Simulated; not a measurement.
# CAlFO₂: a spread of methods and bases

Aim: run CAlFO₂ under a spread of inputs, and see what each costs and gives.

Computed with an electronic-structure code, Gaussian basis. Level: the settings change from run to run.

## Step 1: The molecule

An earlier PBE0-D4 in a triple-zeta def2 set relaxation fixed the geometry.

SMILES `O=[C]1[O][Al]1[F]`, 5 atoms, charge 0, spin multiplicity 1.

Atoms are counted from 1 here; the program's logs count them from 0.

Bond lengths: O1–C2 1.173 Å, C2–O3 1.371 Å, C2–Al4 1.909 Å, O3–Al4 1.746 Å, Al4–F5 1.632 Å. Angles: O1–C2–O3 130.3°, O1–C2–Al4 167.9°, O3–C2–Al4 61.8°, C2–O3–Al4 74.5°, C2–Al4–O3 43.8°, C2–Al4–F5 179.2°, O3–Al4–F5 135.4°.

Coordinates:

```xyz
5

O     1.2935   -1.1101    1.3767
C     0.6009   -0.5278    0.6297
O    -0.3046   -0.9951   -0.2870
Al   -0.3557    0.7447   -0.4247
F    -1.1842    1.8148   -1.3362
```

## Step 2: HSE06/def2-mTZVP

in.yaml

```yaml
crystal:
  periodic: [false, false, false]
  atoms:
    - {symbol: O, position_ang: [1.293542, -1.110146, 1.376732]}
    - {symbol: C, position_ang: [0.600873, -0.527848, 0.629708]}
    - {symbol: O, position_ang: [-0.304642, -0.995134, -0.287017]}
    - {symbol: Al, position_ang: [-0.355708, 0.744697, -0.424662]}
    - {symbol: F, position_ang: [-1.184164, 1.814830, -1.336161]}
basis:
  gaussian: {orbitals: def2-mTZVP}
hamiltonian: {xc: {name: HSE06}}
```

On the command line:

```console
$ dft run in.yaml --threads 2 --pin off --events-out ev --progress --plain --max-ram 4352MiB
```

Standard output:

```text
Functional definition: HSE06
  name "HSE06"
  cite "Heyd, Scuseria & Ernzerhof, J. Chem. Phys. 118, 8207 (2003) doi:10.1063/1.1564060"
  cite "Krukau, Vydrov, Izmaylov & Scuseria, J. Chem. Phys. 125, 224106 (2006) doi:10.1063/1.2404663"
  cite "Heyd & Scuseria, J. Chem. Phys. 120, 7274 (2004) doi:10.1063/1.1668634"
  cite "Ernzerhof & Perdew, J. Chem. Phys. 109, 3313 (1998) doi:10.1063/1.476928"
  cite "Perdew, Burke & Ernzerhof, Phys. Rev. Lett. 77, 3865 (1996) doi:10.1103/PhysRevLett.77.3865"
  parent pbe
  parameter a = 0.25
  parameter omega = 0.11/bohr
  # The whole range is PBE's own exchange, as in plane waves. The composition of these papers is wPBEh.
  exchange = pbe_x - a*pbe_x_sr(omega) + a*exact_x_sr(omega)
  correlation = pbe_c
882 factors; their error is unknown
81 factors; integrals over basis functions are off by at most 3.3e-7 eV
mean field evaluation 1: about -14428.6706 eV, gradient 7.1e1 eV
mean field evaluation 2: about -14380.4565 eV, gradient 1.6e2 eV
mean field evaluation 4: about -14437.4904 eV, gradient 1.5e1 eV
mean field evaluation 8: about -14437.8125 eV, gradient 1.3e-1 eV
mean field evaluation 16: about -14437.8833 eV, gradient 8.7e-5 eV
mean field -14437.88330225 eV, -530.5824250088 hartree, gradient 8.7e-5 eV, S^2 0.000000; 0 other end points of the search recorded, 0 dependent functions left out
reference -14437.88333718 eV, -530.5824262926 hartree; 22, 22 occupied and 86, 86 virtual orbitals, 882 factors
Total energy: -14437.88333718 eV, -530.5824262926 hartree
```

It took 1.2 s on 2 threads of Arm Neoverse V2, shared host.

## Step 3: revPBE0/x2c-TZVPPall

Edit in.yaml of step 2 so:

```diff
@@ -9,3 +9,4 @@
 basis:
-  gaussian: {orbitals: def2-mTZVP}
-hamiltonian: {xc: {name: HSE06}}
+  gaussian: {orbitals: x2c-TZVPPall}
+hamiltonian: {xc: {name: revPBE0}}
+output: {forces: true}
```

Launched as before.

Standard output:

```text
Functional definition: revPBE0
  name "revPBE0"
  cite "Zhang & Yang, Phys. Rev. Lett. 80, 890 (1998) doi:10.1103/PhysRevLett.80.890"
  cite "Adamo & Barone, J. Chem. Phys. 110, 6158 (1999) doi:10.1063/1.478522"
  cite "Perdew, Burke & Ernzerhof, Phys. Rev. Lett. 77, 3865 (1996) doi:10.1103/PhysRevLett.77.3865"
  parameter a = 0.25
  parameter kappa = 1.245
  parameter beta = 0.06672455060314922
  exchange = (1 - a)*pbe_x(kappa = kappa, mu = beta*pi^2/3) + a*exact_x
  correlation = pbe_c(beta = beta)
924 factors; their error is unknown
mean field evaluation 1: about -14453.6867 eV, gradient 7.0e1 eV
mean field evaluation 2: about -14420.3553 eV, gradient 1.4e2 eV
mean field evaluation 4: about -14462.0757 eV, gradient 1.2e1 eV
mean field evaluation 8: about -14462.2877 eV, gradient 5.5e-2 eV
mean field evaluation 16: about -14462.3310 eV, gradient 7.2e-5 eV
mean field -14462.33104708 eV, -531.4808630603 hartree, gradient 7.3e-5 eV, S^2 0.000000; 0 other end points of the search recorded, 0 dependent functions left out
the calculation of the forces begins
reference -14462.33108164 eV, -531.4808643301 hartree; 22, 22 occupied and 144, 144 virtual orbitals, 924 factors
Total energy: -14462.33108164 eV, -531.4808643301 hartree
Relativity: scalar
Atom 0 at     1.293542    -1.110146     1.376732 Å, force     0.152180    -0.114569     0.163375 eV/Å
Atom 1 at     0.600873    -0.527848     0.629708 Å, force    -0.016058     0.129084    -0.022819 eV/Å
Atom 2 at    -0.304642    -0.995134    -0.287017 Å, force    -0.105760    -0.147868    -0.102549 eV/Å
Atom 3 at    -0.355708     0.744697    -0.424662 Å, force     0.048470     0.025720     0.049049 eV/Å
Atom 4 at    -1.184164     1.814830    -1.336161 Å, force    -0.078832     0.107634    -0.087056 eV/Å
Dipole moment:    -0.198382     0.489327    -0.229676 e Å
```

Wall time 2.2 s (2 threads of Arm Neoverse V2, shared host).

Largest force 0.251 eV/Å, dipole 2.77 D.

## Step 4: rPW86-PBE/cc-pVTZ-DK

Options: the search for lower states set to light.

Edit in.yaml of step 3 so:

```diff
@@ -9,4 +9,5 @@
 basis:
-  gaussian: {orbitals: x2c-TZVPPall}
-hamiltonian: {xc: {name: revPBE0}}
+  gaussian: {orbitals: cc-pVTZ-DK}
+hamiltonian: {xc: {name: rPW86-PBE}}
+scf: {lower_state_search: light}
 output: {forces: true}
```

The command is unchanged.

Standard output:

```text
Functional definition: rPW86-PBE
  name "rPW86-PBE"
  cite "Murray, Lee & Langreth, J. Chem. Theory Comput. 5, 2754 (2009) doi:10.1021/ct900365q"
  cite "Perdew, Burke & Ernzerhof, Phys. Rev. Lett. 77, 3865 (1996) doi:10.1103/PhysRevLett.77.3865"
  parent pbe
  exchange = rpw86_x
  correlation = pbe_c
915 factors; their error is unknown
mean field evaluation 1: about -14475.9765 eV, gradient 8.5e1 eV
mean field evaluation 2: about -14349.1981 eV, gradient 2.3e2 eV
mean field evaluation 4: about -14487.4397 eV, gradient 3.3e1 eV
mean field evaluation 8: about -14488.9492 eV, gradient 1.1e0 eV
mean field evaluation 16: about -14488.9200 eV, gradient 3.7e-3 eV
mean field -14488.92000209 eV, -532.4579891340 hartree, gradient 4.5e-5 eV, S^2 0.000000; 0 other end points of the search recorded, 0 dependent functions left out
the calculation of the forces begins
reference -14488.92009831 eV, -532.4579926702 hartree; 22, 22 occupied and 132, 132 virtual orbitals, 915 factors
Total energy: -14488.92009831 eV, -532.4579926702 hartree
Relativity: scalar
Atom 0 at     1.293542    -1.110146     1.376732 Å, force     0.853080    -0.658365     0.917071 eV/Å
Atom 1 at     0.600873    -0.527848     0.629708 Å, force    -0.108898     0.579386    -0.141107 eV/Å
Atom 2 at    -0.304642    -0.995134    -0.287017 Å, force    -0.529745    -1.061602    -0.497961 eV/Å
Atom 3 at    -0.355708     0.744697    -0.424662 Å, force     0.377399     0.452989     0.369449 eV/Å
Atom 4 at    -1.184164     1.814830    -1.336161 Å, force    -0.591836     0.687592    -0.647452 eV/Å
Dipole moment:    -0.155505     0.391645    -0.180432 e Å
```

Wall time 3.8 s (2 threads of Arm Neoverse V2, shared host).

Largest force 1.415 eV/Å, dipole 2.20 D.

## Step 5: r2SCAN0/def2-SVP

This run has D4 dispersion, high accuracy.

Edit in.yaml of step 4 so:

```diff
@@ -9,5 +9,4 @@
 basis:
-  gaussian: {orbitals: cc-pVTZ-DK}
-hamiltonian: {xc: {name: rPW86-PBE}}
-scf: {lower_state_search: light}
-output: {forces: true}
+  gaussian: {orbitals: def2-SVP}
+hamiltonian: {xc: {name: r2SCAN0}, dispersion: d4}
+accuracy: high
```

Launched as before.

Standard output:

```text
Functional definition: r2SCAN0
  name "r2SCAN0"
  cite "Bursch, Neugebauer, Ehlert & Grimme, J. Chem. Phys. 156, 134105 (2022) doi:10.1063/5.0086040"
  cite "Furness, Kaplan, Ning, Perdew & Sun, J. Phys. Chem. Lett. 11, 8208 (2020) doi:10.1021/acs.jpclett.0c02405"
  cite "Furness, Kaplan, Ning, Perdew & Sun, J. Phys. Chem. Lett. 11, 9248 (2020) doi:10.1021/acs.jpclett.0c03077"
  parent r2scan
  parameter a = 0.25
  parameter k0 = 0.174
  parameter k1 = 0.065
  parameter a1 = 4.9479
  exchange = (1 - a)*r2scan_x(k0 = k0, k1 = k1, a1 = a1) + a*exact_x
  correlation = r2scan_c
1507 factors; integrals over basis functions are off by at most 3.3e-9 eV
mean field evaluation 1: about -14425.2737 eV, gradient 6.0e1 eV
mean field evaluation 2: about -14405.0619 eV, gradient 1.1e2 eV
mean field evaluation 4: about -14431.9986 eV, gradient 7.6e0 eV
mean field evaluation 8: about -14432.2835 eV, gradient 1.2e0 eV
mean field evaluation 16: about -14432.2864 eV, gradient 1.2e-4 eV
mean field -14432.28636155 eV, -530.3767412321 hartree, gradient 5.2e-8 eV, S^2 0.000000; 0 other end points of the search recorded, 0 dependent functions left out
reference -14432.28636225 eV, -530.3767412576 hartree; 22, 22 occupied and 52, 52 virtual orbitals, 1507 factors
Total energy: -14432.31143326 eV, -530.3776626001 hartree
```

It took 4.3 s on 2 threads of Arm Neoverse V2, shared host.

## Step 6: BLYP/pcseg-2

Options: D4 dispersion.

Edit in.yaml of step 5 so:

```diff
@@ -9,4 +9,4 @@
 basis:
-  gaussian: {orbitals: def2-SVP}
-hamiltonian: {xc: {name: r2SCAN0}, dispersion: d4}
-accuracy: high
+  gaussian: {orbitals: pcseg-2}
+hamiltonian: {xc: {name: BLYP}, dispersion: d4}
+output: {forces: true}
```

The command is unchanged.

Standard output:

```text
Functional definition: BLYP
  name "BLYP"
  cite "Becke, Phys. Rev. A 38, 3098 (1988) doi:10.1103/PhysRevA.38.3098"
  cite "Lee, Yang & Parr, Phys. Rev. B 37, 785 (1988) doi:10.1103/PhysRevB.37.785"
  parameter beta = 0.0042
  parameter a = 0.04918
  parameter b = 0.132
  parameter c = 0.2533
  parameter d = 0.349
  exchange = b88_x(beta = beta)
  correlation = lyp_c(a = a, b = b, c = c, d = d)
883 factors; their error is unknown
mean field evaluation 1: about -14435.9105 eV, gradient 8.7e1 eV
mean field evaluation 2: about -14299.1386 eV, gradient 2.4e2 eV
mean field evaluation 4: about -14448.2598 eV, gradient 3.5e1 eV
mean field evaluation 8: about -14450.0340 eV, gradient 1.1e0 eV
mean field evaluation 16: about -14450.0019 eV, gradient 4.4e-3 eV
mean field -14450.00187151 eV, -531.0277742150 hartree, gradient 7.4e-5 eV, S^2 0.000000; 0 other end points of the search recorded, 0 dependent functions left out
the calculation of the forces begins
reference -14450.00218206 eV, -531.0277856276 hartree; 22, 22 occupied and 132, 132 virtual orbitals, 883 factors
Total energy: -14450.20930542 eV, -531.0353972703 hartree
Atom 0 at     1.293542    -1.110146     1.376732 Å, force     0.874803    -0.688488     0.941077 eV/Å
Atom 1 at     0.600873    -0.527848     0.629708 Å, force    -0.113464     0.654153    -0.149481 eV/Å
Atom 2 at    -0.304642    -0.995134    -0.287017 Å, force    -0.568511    -0.767503    -0.552492 eV/Å
Atom 3 at    -0.355708     0.744697    -0.424662 Å, force     0.182684     0.388975     0.170564 eV/Å
Atom 4 at    -1.184164     1.814830    -1.336161 Å, force    -0.375512     0.412863    -0.409667 eV/Å
Dipole moment:    -0.154932     0.429783    -0.181697 e Å
```

It took 1.7 s on 2 threads of Arm Neoverse V2, shared host.

Largest force 1.458 eV/Å, dipole 2.36 D.

## Step 7: BHLYP/aug-cc-pVDZ

This run has D3(BJ) with three-body dispersion.

Edit in.yaml of step 6 so:

```diff
@@ -9,4 +9,4 @@
 basis:
-  gaussian: {orbitals: pcseg-2}
-hamiltonian: {xc: {name: BLYP}, dispersion: d4}
+  gaussian: {orbitals: aug-cc-pVDZ}
+hamiltonian: {xc: {name: BHLYP}, dispersion: d3bjatm}
 output: {forces: true}
```

Same command.

Standard output:

```text
Functional definition: BHLYP
  name "BHLYP"
  cite "Becke, J. Chem. Phys. 98, 1372 (1993) doi:10.1063/1.464304"
  cite "Becke, Phys. Rev. A 38, 3098 (1988) doi:10.1103/PhysRevA.38.3098"
  cite "Lee, Yang & Parr, Phys. Rev. B 37, 785 (1988) doi:10.1103/PhysRevB.37.785"
  parameter a = 0.5
  exchange = (1 - a)*b88_x + a*exact_x
  correlation = lyp_c
1160 factors; integrals over basis functions are off by at most 5.1e-4 eV
mean field evaluation 1: about -14436.0361 eV, gradient 6.4e1 eV
mean field evaluation 2: about -14426.2572 eV, gradient 9.6e1 eV
mean field evaluation 4: about -14443.5225 eV, gradient 5.2e0 eV
mean field evaluation 8: about -14443.6457 eV, gradient 9.6e-1 eV
mean field evaluation 16: about -14443.6474 eV, gradient 2.2e-4 eV
mean field -14443.64742263 eV, -530.7942525260 hartree, gradient 6.8e-5 eV, S^2 0.000000; 0 other end points of the search recorded, 0 dependent functions left out
the calculation of the forces begins
reference -14443.64760193 eV, -530.7942591149 hartree; 22, 22 occupied and 97, 97 virtual orbitals, 1160 factors
Total energy: -14443.76667818 eV, -530.7986350864 hartree
Atom 0 at     1.293542    -1.110146     1.376732 Å, force    -0.149553     0.128557    -0.161524 eV/Å
Atom 1 at     0.600873    -0.527848     0.629708 Å, force     0.119063    -0.177256     0.132293 eV/Å
Atom 2 at    -0.304642    -0.995134    -0.287017 Å, force     0.067148    -0.243240     0.081482 eV/Å
Atom 3 at    -0.355708     0.744697    -0.424662 Å, force     0.138756     0.040032     0.142023 eV/Å
Atom 4 at    -1.184164     1.814830    -1.336161 Å, force    -0.175414     0.251906    -0.194273 eV/Å
Dipole moment:    -0.208591     0.590225    -0.245186 e Å
```

Run time: 2.4 s. Hardware: 2 threads of Arm Neoverse V2, shared host.

Largest force 0.363 eV/Å, dipole 3.23 D.

## Step 8: PBE0-DH/def2-TZVPD

Options: charge +1, multiplicity 2.

Edit in.yaml of step 7 so:

```diff
@@ -9,4 +9,6 @@
 basis:
-  gaussian: {orbitals: aug-cc-pVDZ}
-hamiltonian: {xc: {name: BHLYP}, dispersion: d3bjatm}
+  gaussian: {orbitals: def2-TZVPD}
+total_charge: 1
+magnetization: {spin_polarized: true, initial_magnetization: 1}
+hamiltonian: {xc: {name: PBE0-DH}}
 output: {forces: true}
```

The command is unchanged.

Standard output:

```text
Functional definition: PBE0-DH
  name "PBE0-DH"
  cite "Brémond & Adamo, J. Chem. Phys. 135, 024106 (2011) doi:10.1063/1.3604569"
  cite "Perdew, Burke & Ernzerhof, Phys. Rev. Lett. 77, 3865 (1996) doi:10.1103/PhysRevLett.77.3865"
  parameter a = 1/2
  parameter c = 1/8
  exchange = (1 - a)*pbe_x + a*exact_x
  correlation = (1 - c)*pbe_c + c*(mp2_os + mp2_ss)
1263 factors; integrals over basis functions are off by at most 4.8e-4 eV
mean field evaluation 1: about -14412.7528 eV, gradient 6.1e1 eV
mean field evaluation 2: about -14412.8966 eV, gradient 6.1e1 eV
mean field evaluation 4: about -14424.1829 eV, gradient 8.1e0 eV
mean field evaluation 8: about -14424.4796 eV, gradient 8.0e-1 eV
mean field evaluation 16: about -14424.5338 eV, gradient 3.1e-2 eV
mean field evaluation 32: about -14424.5338 eV, gradient 2.0e-6 eV
mean field -14424.53381799 eV, -530.0918405111 hartree, gradient 2.0e-6 eV, S^2 0.768504; 0 other end points of the search recorded, 0 dependent functions left out
9 core orbitals not correlated: weight in the atoms' cores, before any rotation towards them, 1.000 or more for the frozen orbitals, at most 0.000 for the correlated occupied ones
reference -14424.53384250 eV, -530.0918414116 hartree; 13, 12 occupied and 178, 179 virtual orbitals, 1263 factors
second order -30.65985037 eV of doubles, -0.00000000 eV of singles
the calculation of the forces begins
Total energy: -14428.36632379 eV, -530.2326825015 hartree
Atom 0 at     1.293542    -1.110146     1.376732 Å, force    -0.603403     1.788756    -0.713239 eV/Å
Atom 1 at     0.600873    -0.527848     0.629708 Å, force     0.795767    -4.386240     1.039294 eV/Å
Atom 2 at    -0.304642    -0.995134    -0.287017 Å, force     0.960295     1.835717     0.906877 eV/Å
Atom 3 at    -0.355708     0.744697    -0.424662 Å, force    -2.115800     1.508283    -2.268383 eV/Å
Atom 4 at    -1.184164     1.814830    -1.336161 Å, force     0.963141    -0.746516     1.035452 eV/Å
Dipole moment:     0.154402     0.353531     0.142912 e Å
```

Wall time 23 s (2 threads of Arm Neoverse V2, shared host); peak memory 1 GiB.

Largest force 4.577 eV/Å, ⟨S²⟩ 0.769.

## Step 9: HF/STO-3G

This run has a grid of angular degree 23, high accuracy.

Edit in.yaml of step 8 so:

```diff
@@ -9,6 +9,4 @@
 basis:
-  gaussian: {orbitals: def2-TZVPD}
-total_charge: 1
-magnetization: {spin_polarized: true, initial_magnetization: 1}
-hamiltonian: {xc: {name: PBE0-DH}}
-output: {forces: true}
+  gaussian: {orbitals: STO-3G, final_grid: {core_spheres: 8, valence_spheres: 7, degree: 23}}
+hamiltonian: {xc: {name: HF}}
+accuracy: high
```

Same command.

Standard output:

```text
Functional definition: HF
  name "HF"
  cite "Fock, Z. Phys. 61, 126 (1930) doi:10.1007/BF01340294"
  parent pbe
  exchange = exact_x
  correlation = 0
565 factors; integrals over basis functions are off by at most 3.6e-8 eV
mean field evaluation 1: about -14201.1539 eV, gradient 4.2e1 eV
mean field evaluation 2: about -14201.2615 eV, gradient 4.3e1 eV
mean field evaluation 4: about -14207.3538 eV, gradient 3.2e0 eV
mean field evaluation 8: about -14207.4427 eV, gradient 6.3e-2 eV
mean field -14207.43752064 eV, -522.1136987364 hartree, gradient 1.8e-8 eV, S^2 0.000000; 0 other end points of the search recorded, 0 dependent functions left out
reference -14207.43752064 eV, -522.1136987364 hartree; 22, 22 occupied and 7, 7 virtual orbitals, 565 factors
Total energy: -14207.43752064 eV, -522.1136987364 hartree
```

Wall time 0.15 s (2 threads of Arm Neoverse V2, shared host).

## Step 10: PBE-QIDH/def2-TZVPP

This run has atoms shaken by 0.08 Å.

in.yaml

```yaml
crystal:
  periodic: [false, false, false]
  atoms:
    - {symbol: O, position_ang: [1.147557, -1.110740, 1.290786]}
    - {symbol: C, position_ang: [0.554552, -0.372130, 0.731441]}
    - {symbol: O, position_ang: [-0.451874, -0.969862, -0.293119]}
    - {symbol: Al, position_ang: [-0.301191, 0.740571, -0.532047]}
    - {symbol: F, position_ang: [-1.145007, 1.852827, -1.333209]}
basis:
  gaussian: {orbitals: def2-TZVPP}
hamiltonian: {xc: {name: PBE-QIDH}}
```

Launched as before.

Standard output:

```text
Functional definition: PBE-QIDH
  name "PBE-QIDH"
  cite "Brémond, Sancho-García, Pérez-Jiménez & Adamo, J. Chem. Phys. 141, 031101 (2014) doi:10.1063/1.4890314"
  cite "Perdew, Burke & Ernzerhof, Phys. Rev. Lett. 77, 3865 (1996) doi:10.1103/PhysRevLett.77.3865"
  parameter a = 3^(-1/3)
  parameter c = 1/3
  exchange = (1 - a)*pbe_x + a*exact_x
  correlation = (1 - c)*pbe_c + c*(mp2_os + mp2_ss)
1080 factors; integrals over basis functions are off by at most 6.7e-4 eV
mean field evaluation 1: about -14418.4063 eV, gradient 6.2e1 eV
mean field evaluation 2: about -14418.6026 eV, gradient 6.2e1 eV
mean field evaluation 4: about -14424.9230 eV, gradient 1.0e1 eV
mean field evaluation 8: about -14425.1326 eV, gradient 9.9e-1 eV
mean field evaluation 16: about -14425.1361 eV, gradient 1.5e-3 eV
mean field -14425.13608768 eV, -530.1139735139 hartree, gradient 5.2e-6 eV, S^2 0.000000; 0 other end points of the search recorded, 0 dependent functions left out
9 core orbitals not correlated: weight in the atoms' cores, before any rotation towards them, 1.000 or more for the frozen orbitals, at most 0.000 for the correlated occupied ones
reference -14425.13609857 eV, -530.1139739141 hartree; 13, 13 occupied and 144, 144 virtual orbitals, 1080 factors
second order -28.75387207 eV of doubles, -0.00000000 eV of singles
Total energy: -14434.72072259 eV, -530.4662023502 hartree
```

Run time: 3.4 s. Hardware: 2 threads of Arm Neoverse V2, shared host.

## Step 11: The runs in one table

```csv
level,charge,multiplicity,geometry,functions,energy (eV),time
HSE06/def2-mTZVP,0,1,relaxed,108,-14437.883,1.2 s
revPBE0/x2c-TZVPPall,0,1,relaxed,166,-14462.331,2.2 s
rPW86-PBE/cc-pVTZ-DK,0,1,relaxed,154,-14488.920,3.8 s
r2SCAN0/def2-SVP,0,1,relaxed,74,-14432.311,4.3 s
BLYP/pcseg-2,0,1,relaxed,154,-14450.209,1.7 s
BHLYP/aug-cc-pVDZ,0,1,relaxed,119,-14443.767,2.4 s
PBE0-DH/def2-TZVPD,1,2,relaxed,200,-14428.366,23 s
HF/STO-3G,0,1,relaxed,29,-14207.438,0.15 s
PBE-QIDH/def2-TZVPP,0,1,shaken,166,-14434.721,3.4 s
```

## Step 12: Results

| quantity | value |
| --- | --- |
| runs | 9 |
| quickest | HF/STO-3G, 0.15 s |
| slowest | PBE0-DH/def2-TZVPD, 23 s |
| spread of total energies, same state and geometry | 281.5 eV |
| dipole, same state and geometry | 2.20 to 3.23 D |

**Reading.** PBE0-DH/def2-TZVPD took 153 times as long as HF/STO-3G. The jobs differ in tasks and options as well as level. The totals spread over 281 eV; they can't be compared across methods or bases. Some of these runs are scalar-relativistic and others not, which shifts the totals of all-electron atoms past neon by eV; core potentials, where a basis has them, take the core out of the total altogether. At the PBE0-D4/def2-TZVP geometry and in the same state, runs without warnings or point charges leave forces up to 1.46 eV/Å (BLYP/pcseg-2). At that geometry and state the dipole changes by 47 % between the lowest and highest value.
